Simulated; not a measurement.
**TiAu: relativity, spin-orbit coupling and the nucleus**

Aim: hold the cell of TiAu and change the physics step by step: no relativity; spin-orbit coupling on; inner shells corrected to Dirac's equation.

Computed with an electronic-structure code (DFT, at the level named in each step, unless a step's input says otherwise).

**1. The system as given**

The structure is cubic, space group Pm-3m (No. 221). The conventional cell has a = 3.279 Å, b = 3.279 Å, c = 3.279 Å, α = 90.00°, β = 90.00°, γ = 90.00°. Around Ti (site symmetry m-3m) lie 8 Au at 2.84 Å. Around Au (site symmetry m-3m) lie 8 Ti at 2.84 Å.

Coordinates:

```xyz
2
Lattice="3.2789 0.0000 0.0000 0.0000 3.2789 0.0000 0.0000 0.0000 3.2789" Properties=species:S:1:pos:R:3 pbc="T T T"
Ti    1.6395    1.6395    1.6395
Au    0.0000    0.0000    0.0000
```

The cell is one relaxed in the Materials Project, used as it stands.

Atoms are numbered in the order of the input: Ti1, Au2.

**2. No relativity, LAPW**

input.yaml

```yaml
crystal:
  lattice:
    - [3.278944, 0.0, 0.0]
    - [0.0, 3.278944, 0.0]
    - [0.0, 0.0, 3.278944]
  atoms:
    - { symbol: Ti, position: [0.5, 0.5, 0.5], spin: 1.0 }
    - { symbol: Au, position: [0.0, 0.0, 0.0] }
magnetization:
  spin_polarized: true
kpoints:
  mp_grid: { grid: [10, 10, 10] }
  band_path:
    path:
      - [0.0, 0.0, 0.0]
      - [0.0, 0.5, 0.0]
      - [0.5, 0.5, 0.0]
      - [0.0, 0.0, 0.0]
      - [0.5, 0.5, 0.5]
      - [0.0, 0.5, 0.0]
      - [0.5, 0.5, 0.5]
      - [0.5, 0.5, 0.0]
    npoints: 5
scf:
  occupations: { method: fermi_dirac, width: 0.03 }
hamiltonian:
  xc: pbesol
  pseudopotentials:
    kind: all_electron
    lapw: { basis_error: 0.0005 }
    relativity: none
output:
  forces: true
  stress: true
  eigenvalues: true
```

The program printed, shortened:

```text
LAPW: plane waves up to 8.247 Å⁻¹, error target 5.0e-4 eV per atom; Ti in spheres of 1.379 Å, 12 of its electrons in bands, Dirac shells []; Au in spheres of 1.460 Å, 43 of its electrons in bands, Dirac shells []
[...]
Pseudopotentials: kind: all_electron
Pseudopotential: Ti, LAPW, valence charge 12, Schrödinger's equation, point nucleus
Pseudopotential: Au, LAPW, valence charge 43, Schrödinger's equation, point nucleus
Functional definition: PBEsol
[...]
Crystal: 2 atoms, lattice volume = 35.253 Å³
Basis set: ecut = 259.1130346795242 eV, 341 PW (Γ), exchange–correlation at level 2
Bands: 34, of which v1, the nominal top of the filled ones, is band 28 counted from 1 (27 counted from 0)
Symmetry: 48 space group operations
Space group: Pm-3m (ITA 221), of the structure as read, at distance tolerance 3.3e-5 Å
Magnetic group: BNS 221.92 (UNI 1594), of the structure as read, at distance tolerance 3.3e-5 Å
k-points: 56 of 1000
[...]
Starting moments: Σ|m| = 1 μB on 1 of 2 sites
[...]
SCF iter   1: F=—  HF=-509214.619722 eV  |F-HF|=—  |Δ(HF+E_count)|=         —  Δρ=2.36e-2 (↑1.93e-2 ↓2.36e-2)  dr2=9.48e-1  dr2_m=6.63e-3  M=0.967 μB ∫|m|=0.969 μB  β_m=0.30  ethr=1.72e-3  ⟨swp⟩=2.1  Hψ=23715  notcnv=0
[...]
spin=Collinear: Kerker preconditioning applied to the charge; magnetization (m = ρ↑ − ρ↓) channel mixes plain (no charge-response kernel on spin).
[...]
the basis was enlarged: its passes take 950.2 KiB over the memory plan, 2 of 2 planned eigensolver slots
[...]
SCF iter  12: F=-509213.457155 eV  HF=-509213.457155 eV  |F-HF|=2.91e-10  |Δ(HF+E_count)|=  9.31e-10  Δρ=4.74e-7 (↑4.74e-7 ↓4.04e-7)  dr2=4.38e-10  dr2_m=1.96e-12  M=1.183 μB ∫|m|=1.184 μB  ethr=6.98e-12 (applied; sched 2.24e-12)  ⟨swp⟩=2.2  Hψ=11106  notcnv=0
[...]
NSCF: frozen V_eff on 36 k-points
SCF converged after 12 iterations
Magnetization: 1.1835 μB (28.0917 up, 26.9083 down)
Absolute magnetization: 1.1842 μB (∫|ρ↑−ρ↓|)
Spin contamination: 0.0056 ħ² per cell (⟨S²⟩ above its minimum at these occupations)
Per-site moments (μB) at R_I (Å): [(0.8905607807467408, 1.3792642332738658), (0.11060508071011554, 1.4603845259986314)]
Free energy (F): -509213.457155 eV
[...]
E sigma→0 (E₀):  -509213.453439 eV
Entropy (-TS):   -0.007431 eV (-3.715 meV/atom)
Fermi energy:    19.575010 eV
[...]
--- Forces (eV/Å), atoms counted from 1 ---
  atom   1  Ti     0.00000000    -0.00000000     0.00000000
  atom   2  Au    -0.00000000     0.00000000    -0.00000000
[...]
--- Stress (GPa, compression-positive) ---
        8.687685      -0.000000       0.000000
       -0.000000       8.687685       0.000000
        0.000000       0.000000       8.687685
  P = ⅓ Tr σ = 8.6877 GPa (86.877 kbar)
--- Band table (eV; the first three rows and the last of 112) ---
[...]
```

Run time: 55 s. Hardware: 1 thread, shared host.

This run gives: pressure 8.69 GPa; no gap; spin moments Ti1 0.89, Au2 0.11 μB.

**3. Spin-orbit coupling on, LAPW**

Edit input.yaml of step 2 so:

```diff
@@ -9,3 +9,4 @@
 magnetization:
-  spin_polarized: true
+  noncollinear: true
+  spin_orbit: true
 kpoints:
@@ -27,6 +28,3 @@
   xc: pbesol
-  pseudopotentials:
-    kind: all_electron
-    lapw: { basis_error: 0.0005 }
-    relativity: none
+  pseudopotentials: { kind: all_electron, lapw: { basis_error: 0.0005 } }
 output:
```

The program printed:

```text
LAPW: plane waves up to 8.268 Å⁻¹, error target 5.0e-4 eV per atom; Dirac's equation on spinors; Ti in spheres of 1.383 Å, 12 of its electrons in bands; Au in spheres of 1.456 Å, 43 of its electrons in bands
Engine: dft
[... 1 set-up line as earlier in the session ...]
Pseudopotential: Ti, LAPW, valence charge 12, Dirac's equation, gaussian nucleus
Pseudopotential: Au, LAPW, valence charge 43, Dirac's equation, gaussian nucleus
[... 1 set-up line as earlier in the session ...]
  exchange = pbesol_x
  correlation = pbesol_c
Crystal: 2 atoms, lattice volume = 35.253 Å³
Basis set: ecut = 260.45456076588863 eV, 341 PW (Γ), exchange–correlation at level 2
Bands: 66, of which v1, the nominal top of the filled ones, is band 55 counted from 1 (54 counted from 0)
Symmetry: 8 space group operations + 8 with time reversal
Magnetic group: BNS 123.345 (UNI 1005), of the structure as read, at distance tolerance 3.3e-5 Å
k-points: 126 of 1000 (time reversal used)
Non-local potential: Ti, projectors of the file, none
Non-local potential: Au, projectors of the file, none
Initial density: superposition of atomic densities (chi_scale 0.1, normalization cell, long waves kept (reshape's long-wave potential 0.00 eV rms))
Starting moments: Σ|m| = 1 μB on 1 of 2 sites
Initial wavefunctions: plane waves of lowest kinetic energy (no species holds an atomic orbital)
Functional: x = pbesol(κ = 0.804, μ = 0.12345679012345678), c = pbesol(β = 0.046)
iter 1 solved again at ethr=2.38e-3 eV; its pass at ethr=1.00e-1 eV (dr2=1.31e0 eV) is discarded
SCF iter   1: F=—  HF=-541279.450743 eV  |F-HF|=—  |Δ(HF+E_count)|=         —  Δρ=4.95e-2  dr2=1.31e0  dr2_m=3.10e-3  ethr=2.38e-3  |M|=9.68e-1 ∫|m|=9.81e-1 μB  β_m=0.30  ⟨swp⟩=2.0  Hψ=53681  notcnv=0
preconditioner: auto → Kerker (q_TF=auto, 2.938 Å⁻¹)  [metal: Δε(μ)=0.002 eV  Ē_g=6.078 eV  σ=0.030 eV  W_gap=0.01  n_scr=18 (ndim 8)  ℏωp=24.2 eV  f_vac=0.000  D(μ)=3.53/eV (n_scr^D=32)]
spin=Noncollinear: Kerker preconditioning applied to the charge; magnetization (m_x, m_y, m_z) channels mix plain (no charge-response kernel on spin).
SCF iter   2: F=—  HF=-541278.277796 eV  |F-HF|=—  |Δ(HF+E_count)|=    1.17e0  Δρ=2.08e-2  dr2=2.04e-1  dr2_m=1.40e-2  ethr=2.38e-3  |M|=7.44e-1 ∫|m|=7.54e-1 μB  β_m=0.30  ⟨swp⟩=2.0  Hψ=24953  notcnv=0
SCF iter   3: F=—  HF=-541278.088370 eV  |F-HF|=—  |Δ(HF+E_count)|=   1.89e-1  Δρ=9.93e-3  dr2=2.85e-2  dr2_m=3.26e-3  ethr=3.71e-4  |M|=8.17e-1 ∫|m|=8.27e-1 μB  β_m=0.30  ⟨swp⟩=2.1  Hψ=26221  notcnv=0
SCF iter   4: F=—  HF=-541278.069596 eV  |F-HF|=—  |Δ(HF+E_count)|=         —  Δρ=5.85e-3  dr2=1.26e-2  dr2_m=1.25e-3  ethr=5.19e-5  |M|=8.42e-1 ∫|m|=8.50e-1 μB  β_m=1.00  ⟨swp⟩=2.0  Hψ=25977  notcnv=0
the basis was enlarged: its passes take 7.8 MiB over the memory plan, 1 of 1 planned eigensolver slots
SCF iter   5: F=—  HF=-541278.075355 eV  |F-HF|=—  |Δ(HF+E_count)|=   5.76e-3  Δρ=3.50e-3  dr2=5.32e-3  dr2_m=3.04e-4  ethr=2.30e-5  |M|=8.08e-1 ∫|m|=8.14e-1 μB  β_m=0.30  ⟨swp⟩=2.7  Hψ=25792  notcnv=0
SCF iter   6: F=—  HF=-541278.078436 eV  |F-HF|=—  |Δ(HF+E_count)|=   3.08e-3  Δρ=3.33e-3  dr2=7.72e-3  dr2_m=7.18e-5  ethr=9.68e-6  |M|=8.46e-1 ∫|m|=8.52e-1 μB  β_m=1.00  ⟨swp⟩=2.4  Hψ=25740  notcnv=0
iter 7 solved again at ethr=9.37e-7 eV; its pass at ethr=9.68e-6 eV (dr2=5.15e-4 eV) is discarded
SCF iter   7: F=—  HF=-541278.075763 eV  |F-HF|=—  |Δ(HF+E_count)|=   2.67e-3  Δρ=1.08e-3  dr2=5.15e-4  dr2_m=2.36e-5  ethr=9.37e-7  |M|=8.42e-1 ∫|m|=8.48e-1 μB  β_m=0.30  ⟨swp⟩=2.0  Hψ=40999  notcnv=0
SCF iter   8: F=—  HF=-541278.075883 eV  |F-HF|=—  |Δ(HF+E_count)|=   1.20e-4  Δρ=4.95e-4  dr2=1.22e-4  dr2_m=1.33e-5  ethr=9.36e-7  |M|=8.46e-1 ∫|m|=8.51e-1 μB  β_m=0.30  ⟨swp⟩=2.0  Hψ=24927  notcnv=0
SCF iter   9: F=—  HF=-541278.075926 eV  |F-HF|=—  |Δ(HF+E_count)|=   4.30e-5  Δρ=3.30e-4  dr2=3.75e-5  dr2_m=9.34e-6  ethr=2.21e-7  |M|=8.46e-1 ∫|m|=8.52e-1 μB  β_m=0.30  ⟨swp⟩=2.0  Hψ=24927  notcnv=0
Mixer restart at iter 9: flushing history
spin-set hold released at iteration 9 (site moments contracting): the magnetisation degrees of freedom join the quasi-Newton model from the next iteration; the mixer history was flushed
SCF iter  10: F=—  HF=-541278.075971 eV  |F-HF|=—  |Δ(HF+E_count)|=   4.54e-5  Δρ=2.77e-4  dr2=1.32e-5  dr2_m=6.57e-6  ethr=6.81e-8  |M|=8.47e-1 ∫|m|=8.53e-1 μB  β_m=0.57  ⟨swp⟩=2.0  Hψ=24926  notcnv=0
SCF iter  11: F=—  HF=-541278.076068 eV  |F-HF|=—  |Δ(HF+E_count)|=   9.66e-5  Δρ=2.55e-4  dr2=4.21e-5  dr2_m=5.38e-6  ethr=2.40e-8  |M|=8.53e-1 ∫|m|=8.58e-1 μB  β_m=0.30  ⟨swp⟩=3.0  Hψ=26372  notcnv=0  recentre
SCF iter  12: F=—  HF=-541278.076050 eV  |F-HF|=—  |Δ(HF+E_count)|=   1.76e-5  Δρ=2.18e-4  dr2=8.15e-6  dr2_m=3.97e-6  ethr=2.40e-8  |M|=8.52e-1 ∫|m|=8.58e-1 μB  β_m=0.22  ⟨swp⟩=2.0  Hψ=24922  notcnv=0
SCF iter  13: F=—  HF=-541278.076077 eV  |F-HF|=—  |Δ(HF+E_count)|=   2.69e-5  Δρ=2.02e-4  dr2=6.94e-6  dr2_m=3.38e-6  ethr=1.48e-8  |M|=8.58e-1 ∫|m|=8.63e-1 μB  β_m=0.24  ⟨swp⟩=2.9  Hψ=25239  notcnv=0
SCF iter  14: F=—  HF=-541278.076110 eV  |F-HF|=—  |Δ(HF+E_count)|=   3.33e-5  Δρ=1.79e-4  dr2=3.19e-6  dr2_m=2.65e-6  ethr=1.26e-8  |M|=8.68e-1 ∫|m|=8.74e-1 μB  β_m=0.19  ⟨swp⟩=3.0  Hψ=25755  notcnv=0
SCF iter  15: F=—  HF=-541278.076146 eV  |F-HF|=—  |Δ(HF+E_count)|=   3.52e-5  Δρ=1.30e-4  dr2=6.98e-7  dr2_m=1.39e-6  ethr=5.80e-9  |M|=8.82e-1 ∫|m|=8.88e-1 μB  β_m=0.78  ⟨swp⟩=3.0  Hψ=27132  notcnv=0
SCF iter  16: F=—  HF=-541278.076185 eV  |F-HF|=—  |Δ(HF+E_count)|=   3.96e-5  Δρ=4.72e-5  dr2=4.50e-7  dr2_m=1.80e-7  ethr=1.27e-9  |M|=9.10e-1 ∫|m|=9.15e-1 μB  β_m=0.89  ⟨swp⟩=3.9  Hψ=28367  notcnv=0
SCF iter  17: F=—  HF=-541278.076186 eV  |F-HF|=—  |Δ(HF+E_count)|=   1.07e-6  Δρ=2.66e-5  dr2=5.56e-7  dr2_m=2.81e-8  ethr=8.18e-10  |M|=9.12e-1 ∫|m|=9.18e-1 μB  β_m=0.88  ⟨swp⟩=3.0  Hψ=26682  notcnv=0
SCF iter  18: F=—  HF=-541278.076187 eV  |F-HF|=—  |Δ(HF+E_count)|=   5.57e-7  Δρ=1.55e-5  dr2=1.95e-7  dr2_m=1.58e-9  ethr=8.18e-10  |M|=9.16e-1 ∫|m|=9.21e-1 μB  β_m=0.89  ⟨swp⟩=3.0  Hψ=26203  notcnv=0
SCF iter  19: F=—  HF=-541278.076187 eV  |F-HF|=—  |Δ(HF+E_count)|=   1.87e-8  Δρ=5.72e-6  dr2=2.59e-8  dr2_m=4.42e-10  ethr=3.55e-10  |M|=9.16e-1 ∫|m|=9.22e-1 μB  β_m=0.76  ⟨swp⟩=2.9  Hψ=25135  notcnv=0
SCF iter  20: F=-541278.076187 eV  HF=-541278.076187 eV  |F-HF|=4.66e-10  |Δ(HF+E_count)|=   1.75e-9  Δρ=1.96e-6  dr2=2.79e-9  dr2_m=1.38e-10  ethr=4.71e-11  |M|=9.17e-1 ∫|m|=9.22e-1 μB  ⟨swp⟩=2.9  Hψ=25116  notcnv=0
SCF 1 converged in 20 iterations: F = -541278.076187 eV  dr2 = 2.79e-9
NSCF: frozen V_eff on 36 k-points
WARN: this state was not checked for a lower one beside it: the run's test of it (scf.lower_state_search) could not run behind this SCF: none is made under non-collinear spin (noncollinear)
SCF converged after 20 iterations
Magnetization: |M| = 0.9168 μB,  M = (+0.0000, +0.0000, +0.9168) μB
Absolute magnetization: 0.9225 μB (∫|m|)
  site 0: m = (+0.0000, +0.0000, +0.7024) μB, |m| = 0.7024 μB  (R = 1.38 Å)
  site 1: m = (+0.0000, +0.0000, +0.0904) μB, |m| = 0.0904 μB  (R = 1.46 Å)
Free energy (F): -541278.076187 eV
Harris-Foulkes:  -541278.076187 eV  (|F-HF|=4.66e-10)
Internal energy: -541278.066149 eV  (E = F + TS)
E sigma→0 (E₀):  -541278.071168 eV
Entropy (-TS):   -0.010038 eV (-5.019 meV/atom)
Fermi energy:    19.089605 eV
--- Per-component energies (eV) ---
  E_band       = -4223.708991
  E_kinetic    = 618142.604513
  E_xc         = -10922.120375
  E_electrostatic = -1148498.550287  (all electrons and nuclei)
  E_smearing   = -0.010038  (= −TS)
  E_closure    = 0.000000  (closes the sum)
  E_atoms      = -541266.056891  (free atoms, spherical and without spin; not in F)
  Σ components = -541278.076187   (vs F -541278.076187, Δ=0.00e0)
  Basis errors (estimates in eV, not in F): energy 1.2e-4 per atom: plane waves 8.0e-5 (4.1e-5 summed), levels above the bands 8.5e-93, relativity 4.3e-8, radial functions 4.4e-5, core shells 9.3e-8; eigenvalues (radial functions only) 7.3e-7; not estimated: angular momenta, meshes, grids; target (lapw.basis_error) 5.0e-4; muffin-tin radii Ti 1.383 Å, Au 1.456 Å
--- Forces (eV/Å), atoms counted from 1 ---
  atom   1  Ti     0.00000000    -0.00000000     0.00000000
  atom   2  Au    -0.00000000     0.00000000     0.00000000
  max |Σ_I F_I| component: 8.67e-19 eV/Å
--- Stress (GPa, compression-positive) ---
       -7.616842       0.000000       0.000000
        0.000000      -7.616842       0.000000
        0.000000       0.000000      -7.607565
  P = ⅓ Tr σ = -7.6137 GPa (-76.137 kbar)
--- Band table (eV; the first three rows and the last of 126) ---
  k-point 0: bands = ["-314.6611", "-314.6586", "-314.6571", "-314.6554", "-296.5750", "-296.5737", "-296.5592", "-296.5581", "-296.5507", "-296.5504", "-86.9058", "-86.8632", "-61.9768", "-61.9765", "-61.9590", "-61.9551", "-61.9544", "-61.9511", "-58.1680", "-58.1666", "-58.1509", "-58.1490", "-58.1468", "-58.1447", "-58.1361", "-58.1315", "-50.6236", "-50.6084", "-38.4043", "-37.7855", "-34.0073", "-33.9901", "-33.9737", "-33.9580", "-15.0191", "-14.8649", "-14.4734", "-14.1233", "-13.9680", "-13.8524", "10.4685", "10.6807", "12.7277", "12.7323", "12.8469", "12.8503", "14.7149", "14.7370", "14.7432", "14.7626", "15.4454", "15.4632", "19.0684", "19.0690", "19.8342", "19.8377", "20.7996", "20.8322", "20.8759", "21.2288", "21.2781", "21.3168", "24.5929", "24.6507", "25.9988", "26.0715"]
  k-point 1: bands = ["-314.6611", "-314.6586", "-314.6571", "-314.6554", "-296.5750", "-296.5737", "-296.5592", "-296.5581", "-296.5507", "-296.5504", "-86.9058", "-86.8632", "-61.9768", "-61.9765", "-61.9590", "-61.9551", "-61.9544", "-61.9511", "-58.1680", "-58.1666", "-58.1509", "-58.1490", "-58.1468", "-58.1447", "-58.1361", "-58.1315", "-50.6238", "-50.6086", "-38.4036", "-37.7848", "-34.0070", "-33.9919", "-33.9755", "-33.9577", "-15.0195", "-14.8735", "-14.4729", "-14.1257", "-13.9787", "-13.8519", "10.6390", "10.8505", "12.7694", "12.8132", "12.8869", "12.9237", "14.7193", "14.7212", "14.7294", "14.7729", "15.4323", "15.4463", "18.9782", "19.0915", "19.7465", "19.8442", "20.5462", "20.6532", "20.7823", "20.9601", "21.0861", "21.2275", "24.3742", "24.5104", "25.8638", "25.9566"]
  k-point 2: bands = ["-314.6611", "-314.6586", "-314.6571", "-314.6554", "-296.5750", "-296.5737", "-296.5592", "-296.5581", "-296.5507", "-296.5504", "-86.9057", "-86.8631", "-61.9768", "-61.9765", "-61.9590", "-61.9551", "-61.9544", "-61.9511", "-58.1680", "-58.1666", "-58.1509", "-58.1490", "-58.1468", "-58.1447", "-58.1361", "-58.1315", "-50.6245", "-50.6093", "-38.4015", "-37.7828", "-34.0062", "-33.9967", "-33.9802", "-33.9569", "-15.0207", "-14.8964", "-14.4714", "-14.1317", "-14.0062", "-13.8504", "11.1216", "11.3285", "12.8817", "12.9843", "13.0395", "13.1398", "14.6762", "14.6900", "14.7616", "14.7925", "15.4131", "15.4163", "18.7325", "19.0697", "19.5107", "19.7172", "20.0591", "20.1705", "20.4286", "20.5675", "20.6813", "21.1015", "22.9682", "23.2999", "26.7106", "26.9030"]
  k-point 125: bands = ["-314.6611", "-314.6586", "-314.6571", "-314.6554", "-296.5750", "-296.5737", "-296.5592", "-296.5581", "-296.5507", "-296.5504", "-86.9044", "-86.8618", "-61.9768", "-61.9764", "-61.9590", "-61.9551", "-61.9544", "-61.9511", "-58.1680", "-58.1666", "-58.1509", "-58.1490", "-58.1468", "-58.1447", "-58.1361", "-58.1315", "-50.6312", "-50.6160", "-38.3763", "-37.7577", "-34.0351", "-34.0180", "-34.0015", "-33.9858", "-15.1086", "-14.9552", "-14.5711", "-14.2184", "-14.0639", "-13.9489", "13.0507", "13.0689", "13.0972", "13.1185", "14.0075", "14.0366", "16.0112", "16.0166", "16.0848", "16.0881", "16.7454", "16.8306", "17.3142", "17.4521", "17.5486", "17.6302", "20.8615", "20.8622", "21.3014", "21.3453", "21.7569", "21.7609", "25.7501", "25.8360", "26.3991", "26.4664"]
```

Run time: 16 min. Hardware: 1 thread, shared host.

Result: pressure -7.61 GPa; no gap.

Levels at the path's labelled points, in eV from the Fermi level:

| point | band 52 | band 53 | band 54 | band 55 | band 56 | band 57 | band 58 |
| --- | --- | --- | --- | --- | --- | --- | --- |
| Γ | -3.63 | -0.02 | -0.02 | 0.74 | 0.75 | 1.71 | 1.74 |
| X | -3.61 | -2.25 | -2.16 | -1.08 | -0.25 | 0.09 | 0.09 |
| M | -1.88 | -0.85 | -0.61 | -0.13 | 0.14 | 0.40 | 1.16 |
| Γ | -3.63 | -0.02 | -0.02 | 0.74 | 0.75 | 1.71 | 1.74 |
| R | -2.26 | -1.78 | -1.64 | -1.54 | -1.46 | 1.77 | 1.77 |
| X | -3.61 | -2.25 | -2.16 | -1.08 | -0.25 | 0.09 | 0.09 |
| R | -2.26 | -1.78 | -1.64 | -1.54 | -1.46 | 1.77 | 1.77 |
| M | -1.88 | -0.85 | -0.61 | -0.13 | 0.14 | 0.40 | 1.16 |

**4. Spin-orbit coupling on, PAW**

Edit input.yaml of step 3 so:

```diff
@@ -28,3 +28,3 @@
   xc: pbesol
-  pseudopotentials: { kind: all_electron, lapw: { basis_error: 0.0005 } }
+  pseudopotentials: { kind: paw_fr }
 output:
@@ -33 +33,2 @@
   eigenvalues: true
+  efg: { contact_densities: true }
```

The program printed, shortened:

```text
Warning: output.stress: scf.convergence.dr2_threshold = 1e-7 eV (the SCF's general default) is looser than the 2e-10 eV advised for a printed stress (1e-10 eV for each atom of the cell: 2). What an SCF threshold leaves in a stress goes as its square root, and in the free energy as the [...]
Pseudopotentials: kind: paw_fr
Pseudopotential: Ti, paw_fr, valence charge 12, recommended cutoff 420 eV (normal)#standard-fr
Pseudopotential: Au, paw_fr, valence charge 19, recommended cutoff 420 eV (normal)#standard-fr
[... 1 set-up line as earlier in the session ...]
[...]
Crystal: 2 atoms, lattice volume = 35.253 Å³
Basis set: ecut = 420 eV, 739 PW (Γ), exchange–correlation on 48×48×48 points (8 copies of the dense FFT grid, shifted against one another)
Bands: 40, of which v1, the nominal top of the filled ones, is band 31 counted from 1 (30 counted from 0)
[... 1 set-up line as earlier in the session ...]
Magnetic group: BNS 123.345 (UNI 1005), of the structure as read, at distance tolerance 3.3e-5 Å
[...]
  site 0: m = (+0.0000, +0.0000, +0.6485) μB, |m| = 0.6485 μB  (R = 1.17 Å)
  site 1: m = (+0.0000, +0.0000, +0.0731) μB, |m| = 0.0731 μB  (R = 1.17 Å)
Free energy (F): -15518.527059 eV
[...]
E sigma→0 (E₀):  -15518.521903 eV
Entropy (-TS):   -0.010311 eV (-5.155 meV/atom)
Fermi energy:    16.696536 eV
[...]
--- Forces (eV/Å), atoms counted from 1 ---
  atom   1  Ti     0.00000000     0.00000000     0.00000000
  atom   2  Au     0.00000000    -0.00000000     0.00000000
[...]
--- Stress (GPa, compression-positive) ---
       -7.649689       0.000000       0.000000
        0.000000      -7.649689       0.000000
        0.000000       0.000000      -7.656635
  P = ⅓ Tr σ = -7.6520 GPa (-76.520 kbar)
--- PAW observables at the nuclei: V_zz in 10²¹ V/m², potentials from the cell's mean, atoms counted from 1 ---
  atom   1  Ti V_zz =    -0.029057   η = 0.0000   by run symmetry: allowed
            electrostatic potential = -2535.615820 V   contact ρ = 56652.460035 e/Å³
  atom   2  Au V_zz =    -0.133243   η = 0.0000   by run symmetry: allowed
            electrostatic potential = -16540.836014 V   contact ρ = 13204786.471694 e/Å³
--- Band table (eV; the first three rows and the last of 126) ---
[...]
```

Wall time 2.2 min (1 thread, shared host).

In short: pressure -7.65 GPa; no gap; Vzz Ti1 -0.03 (η = 0.00), Au2 -0.13 (η = 0.00) (10²¹ V/m²).

(Continued in part 2 of 2.)
